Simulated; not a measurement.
# SnO2: W on a Sn site, part 2 of 4

What does W on a Sn site do to the electrons of SnO2 (Pnnm host)? The defect is relaxed in a supercell and its densities are compared with the perfect crystal's.

DFT PBE, scalar-relativistic, plane waves, PAW.

### Step 3. Relaxing the defect cell

Atoms within 3.2 Å of the site are nudged at random by about 0.03 Å, and the nearest get small starting moments, so that symmetry and spin can break.

input.yaml: that of step 2 with these lines changed.

```diff
@@ -6,3 +6,3 @@
   atoms:
-    - { symbol: Sn, position: [0.75, 0.25, 0.75] }
+    - { symbol: W, position: [0.749873185, 0.2528234625, 0.7479487412], spin: 0.5 }
     - { symbol: Sn, position: [0.0, 0.5, 0.5] }
@@ -22,4 +22,4 @@
     - { symbol: Sn, position: [0.25, 0.25, 0.25] }
-    - { symbol: O, position: [0.766516, 0.087557, 0.927036] }
-    - { symbol: O, position: [0.016516, 0.337557, 0.677036] }
+    - { symbol: O, position: [0.7679203475, 0.0857158885, 0.9269444525], spin: 0.5 }
+    - { symbol: O, position: [0.0144867416, 0.3359126151, 0.6801743943], spin: 0.5 }
     - { symbol: O, position: [0.266516, 0.587557, 0.927036] }
@@ -30,3 +30,3 @@
     - { symbol: O, position: [0.016516, 0.337557, 0.177036] }
-    - { symbol: O, position: [0.837558, 0.016515, 0.677036] }
+    - { symbol: O, position: [0.836716812, 0.0176284954, 0.6791738678], spin: 0.5 }
     - { symbol: O, position: [0.087558, 0.266515, 0.427036] }
@@ -38,3 +38,3 @@
     - { symbol: O, position: [0.087558, 0.266515, 0.927036] }
-    - { symbol: O, position: [0.662442, 0.483485, 0.822964] }
+    - { symbol: O, position: [0.667024421, 0.4928424791, 0.8146920352], spin: 0.5 }
     - { symbol: O, position: [0.912442, 0.733485, 0.572964] }
@@ -46,4 +46,4 @@
     - { symbol: O, position: [0.912442, 0.733485, 0.072964] }
-    - { symbol: O, position: [0.483484, 0.162443, 0.822964] }
-    - { symbol: O, position: [0.733484, 0.412443, 0.572964] }
+    - { symbol: O, position: [0.4877541092, 0.1699839137, 0.8194805941], spin: 0.5 }
+    - { symbol: O, position: [0.729488598, 0.4064958543, 0.5721558683], spin: 0.5 }
     - { symbol: O, position: [0.983485, 0.662443, 0.822964] }
@@ -54,2 +54,4 @@
     - { symbol: O, position: [0.733485, 0.412443, 0.072964] }
+magnetization:
+  spin_polarized: true
 basis:
@@ -67,5 +69,10 @@
   stress: false
-  eigenvalues: true
+  eigenvalues: false
   bader: false
-  write_density: true
+  write_density: false
   volumetric_format: npy
+  populations: true
+relax:
+  adjacent_minimum: "off"
+  max_steps: 30
+  f_tol: 0.05
```

Started as:

```bash
$ dft run input.yaml --threads 4 --pin off --max-ram 10240MiB --backend cpu --events-out ev --progress --plain --runs-dir out
```

The program printed:

```text
settings of this run that can trade accuracy for cost: output.eigenvalues: false. Do not mix this run's numbers with those of runs without the same settings; the input reference describes each key
Warning: RAYON_NUM_THREADS=4 ignored (pool sized by the plan → 4); use --threads N
Engine: dft, aarch64-unknown-linux-gnu
Pseudopotentials: kind: paw
Pseudopotential: W, paw, valence charge 14, recommended cutoff 420 eV (normal), W.paw
Pseudopotential: Sn, paw, valence charge 14, recommended cutoff 420 eV (normal), Sn.paw
Pseudopotential: O, paw, valence charge 6, recommended cutoff 420 eV (normal), O.paw
Functional definition: PBE
  parameter kappa = 0.804
  parameter beta = 0.06672455060314922
  exchange = pbe_x(kappa = kappa, mu = beta*pi^2/3)
  correlation = pbe_c(beta = beta)
Crystal: 48 atoms, lattice volume = 604.135 Å³
Basis set: ecut = 420 eV, 11813 PW (Γ), exchange–correlation on 108×108×160 points (8 copies of the dense FFT grid, shifted against one another)
Bands: 258, of which v1, the nominal top of the filled ones, is band 208 counted from 1 (207 counted from 0)
Symmetry: 1 space group operations
Space group: P1 (ITA 1), of the structure as read, at distance tolerance 8.5e-5 Å
Magnetic group: BNS 1.1 (UNI 1), of the structure as read, at distance tolerance 8.5e-5 Å
k-points: 4
Non-local potential: W, projectors of the file, l = 0: 3, l = 1: 2, l = 2: 2, l = 3: 1
Non-local potential: Sn, projectors of the file, l = 0: 2, l = 1: 2, l = 2: 2, l = 3: 2
Non-local potential: O, projectors of the file, l = 0: 2, l = 1: 2, l = 2: 1
PAW form: soft (Blöchl's): semilocal exchange-correlation on the pseudo side does not see the compensation charge
PAW one-centre angular grid: W, 590 points (default); XC on 64 Gauss nodes
PAW one-centre angular grid: Sn, 590 points (default); XC on 64 Gauss nodes
PAW one-centre angular grid: O, 110 points (default); XC on 64 Gauss nodes
Initial density: superposition of atomic densities (chi_scale 0.1, normalization cell, long waves kept (reshape's long-wave potential 0.27 eV rms))
Starting moments: Σ|m| = 3.5 μB on 7 of 48 sites
Initial wavefunctions: pseudopotential atomic-orbital guess
Functional: x = pbe(κ = 0.804, μ = 0.2195149727645171), c = pbe(β = 0.06672455060314922)
SCF iter   1: F=—  HF=-118904.216470 eV  |F-HF|=—  |Δ(HF+E_count)|=         —  Δρ=4.66e-2 (↑4.66e-2 ↓4.24e-2)  dr2=5.42e1  dr2_m=8.43e-1  M=0.525 μB ∫|m|=1.034 μB  β_m=0.30  ethr=3.10e-3  ⟨swp⟩=5.0  Hψ=7610  notcnv=0  defer=131
Mixer restart at iter 1: flushing history
preconditioner: auto → Kerker (q_TF=auto, 2.564 Å⁻¹)  [metal: Δε(μ)=0.005 eV  Ē_g=19.288 eV  σ=0.050 eV  W_gap=0.06  n_scr=170 (ndim 8)  ℏωp=30.5 eV  f_vac=0.000  D(μ)=12.82/eV (n_scr^D=76)]
spin=Collinear: Kerker preconditioning applied to the charge; magnetization (m = ρ↑ − ρ↓) channel mixes plain (no charge-response kernel on spin).
SCF iter   2: F=—  HF=-118900.764445 eV  |F-HF|=—  |Δ(HF+E_count)|=    3.45e0  Δρ=3.00e-2 (↑3.00e-2 ↓2.94e-2)  dr2=2.42e1  dr2_m=4.94e-1  M=0.849 μB ∫|m|=1.088 μB  β_m=0.54  ethr=3.10e-3  ⟨swp⟩=3.0  Hψ=3320  notcnv=0  defer=353
SCF iter   3: F=—  HF=-118903.563246 eV  |F-HF|=—  |Δ(HF+E_count)|=    2.80e0  Δρ=1.07e-2 (↑9.59e-3 ↓1.07e-2)  dr2=2.98e0  dr2_m=7.35e-2  M=0.889 μB ∫|m|=1.006 μB  β_m=0.69  ethr=3.10e-3  ⟨swp⟩=3.6  Hψ=3496  notcnv=0  defer=351
SCF iter   4: F=—  HF=-118904.227352 eV  |F-HF|=—  |Δ(HF+E_count)|=   6.64e-1  Δρ=3.78e-3 (↑3.78e-3 ↓2.95e-3)  dr2=4.14e-1  dr2_m=1.48e-2  M=0.999 μB ∫|m|=1.041 μB  β_m=0.83  ethr=7.17e-4  ⟨swp⟩=2.9  Hψ=3140  notcnv=0  defer=348
SCF iter   5: F=—  HF=-118904.379757 eV  |F-HF|=—  |Δ(HF+E_count)|=   1.52e-1  Δρ=2.74e-3 (↑2.74e-3 ↓1.76e-3)  dr2=2.10e-1  dr2_m=1.37e-2  M=1.241 μB ∫|m|=1.287 μB  β_m=0.91  ethr=9.96e-5  ⟨swp⟩=2.4  Hψ=3977  notcnv=0  defer=348
preconditioner: auto → Resta (q_TF=auto, 2.564 Å⁻¹)  ε∞=3.7  [insulator: Δε(μ)=0.069 eV  Ē_g=18.745 eV  σ=0.050 eV  W_gap=0.62  n_scr=170 (ndim 8)  ℏωp=30.5 eV  f_vac=0.023  D(μ)=11.35/eV (n_scr^D=70)  ε∞_Penn≈3.7]
spin=Collinear: Resta preconditioning applied to the charge; magnetization (m = ρ↑ − ρ↓) channel mixes plain (no charge-response kernel on spin).
SCF iter   6: F=—  HF=-118904.436056 eV  |F-HF|=—  |Δ(HF+E_count)|=         —  Δρ=2.43e-3 (↑2.09e-3 ↓2.43e-3)  dr2=5.71e-2  dr2_m=1.35e-2  M=1.500 μB ∫|m|=1.625 μB  β_m=0.91  ethr=5.04e-5  ⟨swp⟩=2.5  Hψ=3790  notcnv=0  defer=348
SCF iter   7: F=—  HF=-118904.449613 eV  |F-HF|=—  |Δ(HF+E_count)|=   1.36e-2  Δρ=1.66e-3 (↑1.66e-3 ↓1.65e-3)  dr2=5.56e-2  dr2_m=1.91e-4  M=1.500 μB ∫|m|=1.653 μB  β_m=0.77  ethr=1.37e-5  ⟨swp⟩=2.0  Hψ=3819  notcnv=0  defer=348
SCF iter   8: F=—  HF=-118904.437945 eV  |F-HF|=—  |Δ(HF+E_count)|=   1.17e-2  Δρ=2.14e-4 (↑1.87e-4 ↓2.14e-4)  dr2=6.76e-4  dr2_m=6.24e-5  M=1.500 μB ∫|m|=1.655 μB  β_m=0.79  ethr=1.34e-5  ⟨swp⟩=2.0  Hψ=2809  notcnv=0  defer=348
SCF iter   9: F=—  HF=-118904.438179 eV  |F-HF|=—  |Δ(HF+E_count)|=   2.34e-4  Δρ=1.28e-4 (↑1.28e-4 ↓1.28e-4)  dr2=3.13e-4  dr2_m=1.35e-5  M=1.500 μB ∫|m|=1.658 μB  β_m=0.73  ethr=1.62e-7  ⟨swp⟩=2.0  Hψ=3808  notcnv=0  defer=348
SCF iter  10: F=—  HF=-118904.438179 eV  |F-HF|=—  |Δ(HF+E_count)|=   6.08e-8  Δρ=5.21e-5 (↑5.21e-5 ↓4.48e-5)  dr2=4.79e-5  dr2_m=1.77e-6  M=1.500 μB ∫|m|=1.659 μB  β_m=0.74  ethr=7.51e-8  ⟨swp⟩=2.0  Hψ=2895  notcnv=0  defer=348
SCF iter  11: F=-118904.438193 eV  HF=-118904.438193 eV  |F-HF|=4.64e-8  |Δ(HF+E_count)|=   1.40e-5  Δρ=1.95e-5 (↑1.94e-5 ↓1.95e-5)  dr2=8.45e-6  dr2_m=2.03e-7  M=1.500 μB ∫|m|=1.659 μB  ethr=1.15e-8  ⟨swp⟩=2.0  Hψ=6075  notcnv=0
SCF 1 converged in 11 iterations: F = -118904.438193 eV  dr2 = 8.45e-6
relax step   1: F+E_penalty+E_count = -118904.43819318 eV  Δ(F+E_penalty+E_count) = +0.000e0 eV  max|allowed force component| = 1.888e0 eV/Å  Δτ_max = 0.0000 Å  (11 SCF iters, dr2 threshold 6.25e-5 eV, accepted)
[... 20 lines left out ...]
relax step   2: F+E_penalty+E_count = -118904.98737217 eV  Δ(F+E_penalty+E_count) = -5.492e-1 eV  max|allowed force component| = 4.766e-1 eV/Å  Δτ_max = 0.1435 Å  (11 SCF iters, dr2 threshold 1.00e-4 eV, accepted)
[... 18 lines left out ...]
relax step   3: F+E_penalty+E_count = -118905.10144959 eV  Δ(F+E_penalty+E_count) = -1.141e-1 eV  max|allowed force component| = 2.255e-1 eV/Å  Δτ_max = 0.0759 Å  (11 SCF iters, dr2 threshold 1.42e-5 eV, accepted)
[... 17 lines left out ...]
relax step   4: F+E_penalty+E_count = -118905.10964131 eV  Δ(F+E_penalty+E_count) = -8.192e-3 eV  max|allowed force component| = 2.963e-1 eV/Å  Δτ_max = 0.0225 Å  (14 SCF iters, dr2 threshold 3.24e-6 eV, accepted)
[... 12 lines left out ...]
relax step   5: F+E_penalty+E_count = -118905.12193709 eV  Δ(F+E_penalty+E_count) = -1.230e-2 eV  max|allowed force component| = 1.054e-1 eV/Å  Δτ_max = 0.0123 Å  (5 SCF iters, dr2 threshold 1.97e-5 eV, accepted)
[... 13 lines left out ...]
relax step   6: F+E_penalty+E_count = -118905.12324127 eV  Δ(F+E_penalty+E_count) = -1.304e-3 eV  max|allowed force component| = 3.239e-2 eV/Å  Δτ_max = 0.0079 Å  (9 SCF iters, accepted)
SCF converged after 9 iterations
Magnetization: 0.5076 μB (208.2538 up, 207.7462 down)
Absolute magnetization: 0.6077 μB (∫|ρ↑−ρ↓|, with the PAW one-centre terms)
Spin contamination: 0.0197 ħ² per cell (⟨S²⟩ above its minimum at these occupations)
Per-site moments (μB) at R_I (Å): [(0.20194847687442988, 0.816186801759246), (0.009709656126027269, 0.8614217755028092), (3.3321342350749165e-5, 0.8610698296314305), (-0.00010404958575345443, 0.8607321445452958), (0.009741611451305384, 0.8613878016462994), (-0.00010347207469240164, 0.8608630937738493), (-0.0003300134460068382, 0.8616479427207063), (-0.00010512449422279701, 0.8608183817478177), (0.0009805084456168847, 0.8619134410420278), (0.0011351355407910842, 0.8606786589946602), (3.345944489861211e-6, 0.8555019952142838), (0.0009724611978763776, 0.8618447520510677), (3.3152185701154725e-6, 0.8608262542871753), (0.0002013965739076193, 0.851065372373791), (4.706347115003273e-6, 0.8555728664923636), (0.00039493809699846086, 0.8609417964887188), (-0.0032569647651917045, 0.8232339167419871), (-0.0030002739560919148, 0.8226882075174734), (0.0003201186949157436, 0.8610698296314305), (0.0033947768090620504, 0.8607774529035785), (0.003866688462517621, 0.8608086920671928), (0.00011610752876571713, 0.8580591694753139), (0.0004165313544362453, 0.8595933612502634), (0.0002127080530510572, 0.8608183817478177), (-0.004498848848255902, 0.816186801759246), (0.005843765362732487, 0.8555728664923636), (0.00029163151976330275, 0.8621012062029634), (0.0010583679440958832, 0.859622377578676), (0.005352295375570661, 0.851065372373791), (0.00028642002951433115, 0.8623430698730604), (0.0006251997017723588, 0.8619134410420278), (0.0008318668519895869, 0.8607348395592945), (-0.004443236889753524, 0.8169873257985653), (0.005346384824313658, 0.8510706744329873), (0.0002844726899498757, 0.862090902756534), (0.00105614333608323, 0.8595653885721594), (0.00584796144759238, 0.8555019952142838), (0.0008320095817873374, 0.8606786589946602), (0.0006319050594901836, 0.8618447520510677), (0.00028588655465794496, 0.8623178115780439), (-0.0029783221667600687, 0.8224151276072461), (-0.0032695792301004676, 0.8234660826425493), (0.00011794526755844257, 0.8580356101916352), (0.003849618453286254, 0.8608262542871753), (0.003412718836396021, 0.8607321445452958), (0.00031215774629255697, 0.8611391488695608), (0.00021227675244638483, 0.8608630937738493), (0.0004248838301711719, 0.8596185993660181)]
Free energy (F): -118905.123241 eV
Harris-Foulkes:  -118905.123241 eV  (|F-HF|=4.51e-9)
Internal energy: -118905.111393 eV  (E = F + TS)
E sigma→0 (E₀):  -118905.117317 eV
Entropy (-TS):   -0.011849 eV (-0.247 meV/atom)
Fermi energy:    11.341049 eV
--- Per-component energies (eV) ---
  E_band       = -1381.025087
  E_kinetic    = 8880.293009
  E_local      = -23903.558540  (includes V_loc(G=0)·N_el)
  E_nonlocal   = 1095.399922
  E_hartree    = 12017.560385
  E_xc         = -8316.080038
  E_vxc        = -4641.244279  (∫ρ·V_xc dr)
  E_paw        = -75828.887534  (= ΣΔE_a)
  E_vpaw       = -6847.112670  (= ΣTr[D̂ρ^β])
  E_aug_tail   = 0.078444  (compensation charges beyond the density's cutoff)
  E_ewald      = -32849.917041
  E_smearing   = -0.011849  (= −TS)
  E_closure    = 0.000000  (closes the sum)
  Σ components = -118905.123241   (vs F -118905.123241, Δ=0.00e0)
--- Forces (eV/Å), atoms counted from 1 ---
  atom   1  W      0.00173947     0.00021182     0.02852105
  atom   2  Sn    -0.00377672    -0.00005512     0.01728171
  atom   3  Sn    -0.00079080     0.00301415     0.00247276
  atom   4  Sn    -0.00012260     0.00089432     0.00272967
  atom   5  Sn     0.00394889     0.00596437    -0.03239435
  atom   6  Sn    -0.00062215    -0.00049982     0.00571507
  atom   7  Sn    -0.00054044    -0.00186009    -0.00114375
  atom   8  Sn     0.00181389    -0.00339894    -0.00272574
  atom   9  Sn    -0.01074407    -0.00426631    -0.00238679
  atom  10  Sn     0.00111376     0.00093553    -0.00609014
  atom  11  Sn     0.00895381    -0.00669334     0.00602044
  atom  12  Sn     0.00382893    -0.00015146     0.00723556
  atom  13  Sn    -0.00040497     0.00288771    -0.00129182
  atom  14  Sn    -0.00108407     0.00242721     0.01777383
  atom  15  Sn    -0.00936079     0.00843997    -0.01494789
  atom  16  Sn    -0.00071567     0.00041878    -0.00363881
  atom  17  O      0.01507718     0.00904521     0.02613150
  atom  18  O     -0.00269871     0.00167765    -0.02352710
  atom  19  O     -0.00122109    -0.00326234     0.00271078
  atom  20  O      0.00169520     0.00568382     0.00498136
  atom  21  O     -0.00478762    -0.00601118    -0.00985789
  atom  22  O     -0.00679497    -0.01056250    -0.01216886
  atom  23  O      0.00604545     0.00716854     0.00245795
  atom  24  O      0.00782262     0.00806635     0.00504573
  atom  25  O     -0.00434854     0.00096570    -0.00919273
  atom  26  O      0.00752052    -0.00909699    -0.00480025
  atom  27  O      0.00237011    -0.00231661    -0.00345726
  atom  28  O      0.00195848     0.00041001    -0.00613671
  atom  29  O      0.00692868    -0.00262687     0.01664774
  atom  30  O      0.00046070     0.00147754    -0.00111281
  atom  31  O      0.00446985    -0.00287429     0.00364856
  atom  32  O      0.00361331     0.00104046    -0.00372497
  atom  33  O     -0.00234619     0.00424055     0.00590308
  atom  34  O      0.00265381    -0.00929949    -0.01189091
  atom  35  O      0.00229999    -0.00180764    -0.00117949
  atom  36  O     -0.00040017    -0.00478918     0.00017610
  atom  37  O     -0.01091359     0.01305228     0.00716898
  atom  38  O     -0.00447272     0.00281288     0.00564468
  atom  39  O      0.00099057    -0.00065433     0.00035969
  atom  40  O     -0.00137765    -0.00034051    -0.00083156
  atom  41  O     -0.01240748    -0.01591286     0.02058761
  atom  42  O     -0.00309751     0.00367701    -0.03177723
  atom  43  O      0.00712480     0.00987775     0.00370029
  atom  44  O      0.00041063    -0.00108889     0.00786297
  atom  45  O      0.00452202    -0.00141898    -0.00694760
  atom  46  O      0.00313099     0.00392426    -0.00216468
  atom  47  O     -0.00883743    -0.00487795    -0.00517688
  atom  48  O     -0.00861579    -0.00445354    -0.00222040
  max |Σ_I F_I| component: 1.19e-5 eV/Å
--- Relaxed structure (6 steps of the walk, 6 accepted, 0 SCFs on fresh bases) ---
  F+E_penalty+E_count = -118905.12324127 eV   max|allowed force component| = 3.239e-2 eV/Å
  atoms:
    - { symbol: W, position: [0.750010596200371, 0.2499903903058313, 0.7498235384575073] }
    - { symbol: Sn, position: [0.0008607046798538992, 0.5025852535038161, 0.4989579382374286] }
    - { symbol: Sn, position: [0.2500719719925141, 0.7502688538982496, 0.7498217257502386] }
    - { symbol: Sn, position: [0.25008334466567683, 0.7502587280600885, 0.2498103388202368] }
    - { symbol: Sn, position: [0.4993276699501067, -0.0020718755979793335, 0.0006120404945161306] }
    - { symbol: Sn, position: [0.49962405830664514, 0.00018847125442345014, 0.49944431871491335] }
    - { symbol: Sn, position: [0.7500788757758615, 0.2502682614787485, 0.24980617278229997] }
    - { symbol: Sn, position: [0.0005073111168847899, 0.5003074202656838, 0.00016289183502746218] }
    - { symbol: Sn, position: [0.00019089177365197332, 0.0011318234201837527, -0.0006361803103517969] }
    - { symbol: Sn, position: [0.24998780825547887, 0.25032754975821314, 0.7497550451157208] }
    - { symbol: Sn, position: [0.4992504436488311, 0.4977430142547694, 0.000909073289010992] }
    - { symbol: Sn, position: [0.4999955280912291, 0.4993508640436265, 0.5002814032401599] }
    - { symbol: Sn, position: [0.7500715212746376, 0.7502569398672108, 0.24979325415638753] }
    - { symbol: Sn, position: [0.7499862603868568, 0.7499688739099857, 0.7498866655195302] }
    - { symbol: Sn, position: [0.0009399717243716021, 0.0026953464499233637, 0.4986544582994856] }
    - { symbol: Sn, position: [0.25011056042433305, 0.25028542799321457, 0.24977311561334153] }
    - { symbol: O, position: [0.7706090227077074, 0.0866088023036845, 0.9156298268849907] }
    - { symbol: O, position: [0.00703216364673076, 0.32544728562497083, 0.6786357907581838] }
    - { symbol: O, position: [0.27113978710083103, 0.5774200866173473, 0.9228080528332063] }
    - { symbol: O, position: [0.2700174114009516, 0.5813998977523064, 0.42401752101139467] }
    - { symbol: O, position: [0.5196682803678415, 0.8272146713161382, 0.1745433838879867] }
    - { symbol: O, position: [0.5208823170315621, 0.8286090975426769, 0.6743660433109373] }
    - { symbol: O, position: [0.7688160074278946, 0.08091400118956343, 0.42569673859469703] }
    - { symbol: O, position: [0.018884848641852796, 0.3301484155478539, 0.17433718243639762] }
    - { symbol: O, position: [0.8240771763687895, 0.03215726969423477, 0.6778760864508219] }
    - { symbol: O, position: [0.07970826737439297, 0.26985081729997096, 0.4242953919420641] }
    - { symbol: O, position: [0.3257813271486124, 0.5206550427198023, 0.6732691453020252] }
    - { symbol: O, position: [0.3292605208228735, 0.5191017776244322, 0.17423844401119917] }
    - { symbol: O, position: [0.5806664946089145, 0.7642242631357009, 0.9225180629915928] }
    - { symbol: O, position: [0.5816450881376037, 0.7679418212138401, 0.42572905153754553] }
    - { symbol: O, position: [0.8270993907846746, 0.02068743024800135, 0.17279821915367577] }
    - { symbol: O, position: [0.08267653430136979, 0.26927516626243403, 0.9245423926442056] }
    - { symbol: O, position: [0.6759650326160487, 0.46811579636750444, 0.8217632778843511] }
    - { symbol: O, position: [0.9193606891464045, 0.7362804288346164, 0.5771674506910623] }
    - { symbol: O, position: [0.17434658660109387, 0.9799588924632656, 0.8263206772248353] }
    - { symbol: O, position: [0.17091905310813738, 0.9814968518400802, 0.32530517980298107] }
    - { symbol: O, position: [0.4204760207392495, 0.23061660009258056, 0.07528547099677799] }
    - { symbol: O, position: [0.41747251235746563, 0.23121595632129818, 0.5750581357275674] }
    - { symbol: O, position: [0.6730688988590166, 0.4798202762879212, 0.32685509392122275] }
    - { symbol: O, position: [0.91851780852716, 0.7325565773112764, 0.07386746807828903] }
    - { symbol: O, position: [0.4929048907846436, 0.17500351995895055, 0.8209299017224022] }
    - { symbol: O, position: [0.7296158989598012, 0.4137456870342002, 0.5840172895158633] }
    - { symbol: O, position: [0.9792735893522256, 0.671920291515742, 0.8252261507663732] }
    - { symbol: O, position: [0.9804516160457812, 0.6733763832937805, 0.3250532206538172] }
    - { symbol: O, position: [0.2301756646164313, 0.9191507190226985, 0.0756183814710617] }
    - { symbol: O, position: [0.2289815152070466, 0.9231217966713506, 0.5768229014844135] }
    - { symbol: O, position: [0.481311591162102, 0.1703161473456235, 0.32523768600169584] }
    - { symbol: O, position: [0.7313656900774843, 0.41949559528016256, 0.07388453369090764] }
--- Löwdin populations: 48 sites ---
  site symbol       q [e]    m [muB]
     0      W     12.3375     0.4169
     1     Sn     12.3711     0.0323
     2     Sn     12.3007     0.0000
     3     Sn     12.2964    -0.0001
     4     Sn     12.3710     0.0324
     5     Sn     12.3000    -0.0004
     6     Sn     12.3005    -0.0010
     7     Sn     12.3000    -0.0004
     8     Sn     12.3112     0.0025
     9     Sn     12.3288     0.0028
    10     Sn     12.3031    -0.0001
    11     Sn     12.3113     0.0025
    12     Sn     12.2986    -0.0002
    13     Sn     12.3047     0.0002
    14     Sn     12.3031    -0.0001
    15     Sn     12.2968     0.0013
    16      O      6.7134    -0.0051
    17      O      6.7140    -0.0048
    18      O      6.7944     0.0004
    19      O      6.7963     0.0032
    20      O      6.7944     0.0037
    21      O      6.7954     0.0001
    22      O      6.7955     0.0004
    23      O      6.7951     0.0002
    24      O      6.7277    -0.0057
    25      O      6.7948     0.0060
    26      O      6.7944     0.0003
    27      O      6.7979     0.0011
    28      O      6.7888     0.0053
    29      O      6.7954     0.0004
    30      O      6.7938     0.0007
    31      O      6.7925     0.0009
    32      O      6.7288    -0.0056
    33      O      6.7887     0.0053
    34      O      6.7944     0.0003
    35      O      6.7979     0.0011
    36      O      6.7948     0.0060
    37      O      6.7925     0.0009
    38      O      6.7938     0.0007
    39      O      6.7954     0.0004
    40      O      6.7137    -0.0048
    41      O      6.7137    -0.0051
    42      O      6.7954     0.0001
    43      O      6.7943     0.0037
    44      O      6.7964     0.0033
    45      O      6.7944     0.0003
    46      O      6.7951     0.0002
    47      O      6.7955     0.0004
  spilling = 0.004800 (of n_electrons = 416.000000)
settings of this run that can trade accuracy for cost: output.eigenvalues: false. Do not mix this run's numbers with those of runs without the same settings; the input reference describes each key
```

Wall time 3.6 min (4 threads of Arm Neoverse V2, shared host); peak memory 3.3 GiB.

| step | energy from step 1 (eV) | largest force component (eV/Å) |
| --- | --- | --- |
| 1 | 0.000 | 1.888 |
| 2 | -0.549 | 0.477 |
| 3 | -0.663 | 0.225 |
| 4 | -0.671 | 0.296 |
| 5 | -0.684 | 0.105 |
| 6 | -0.685 | 0.032 |

[end of part 2 of 4]
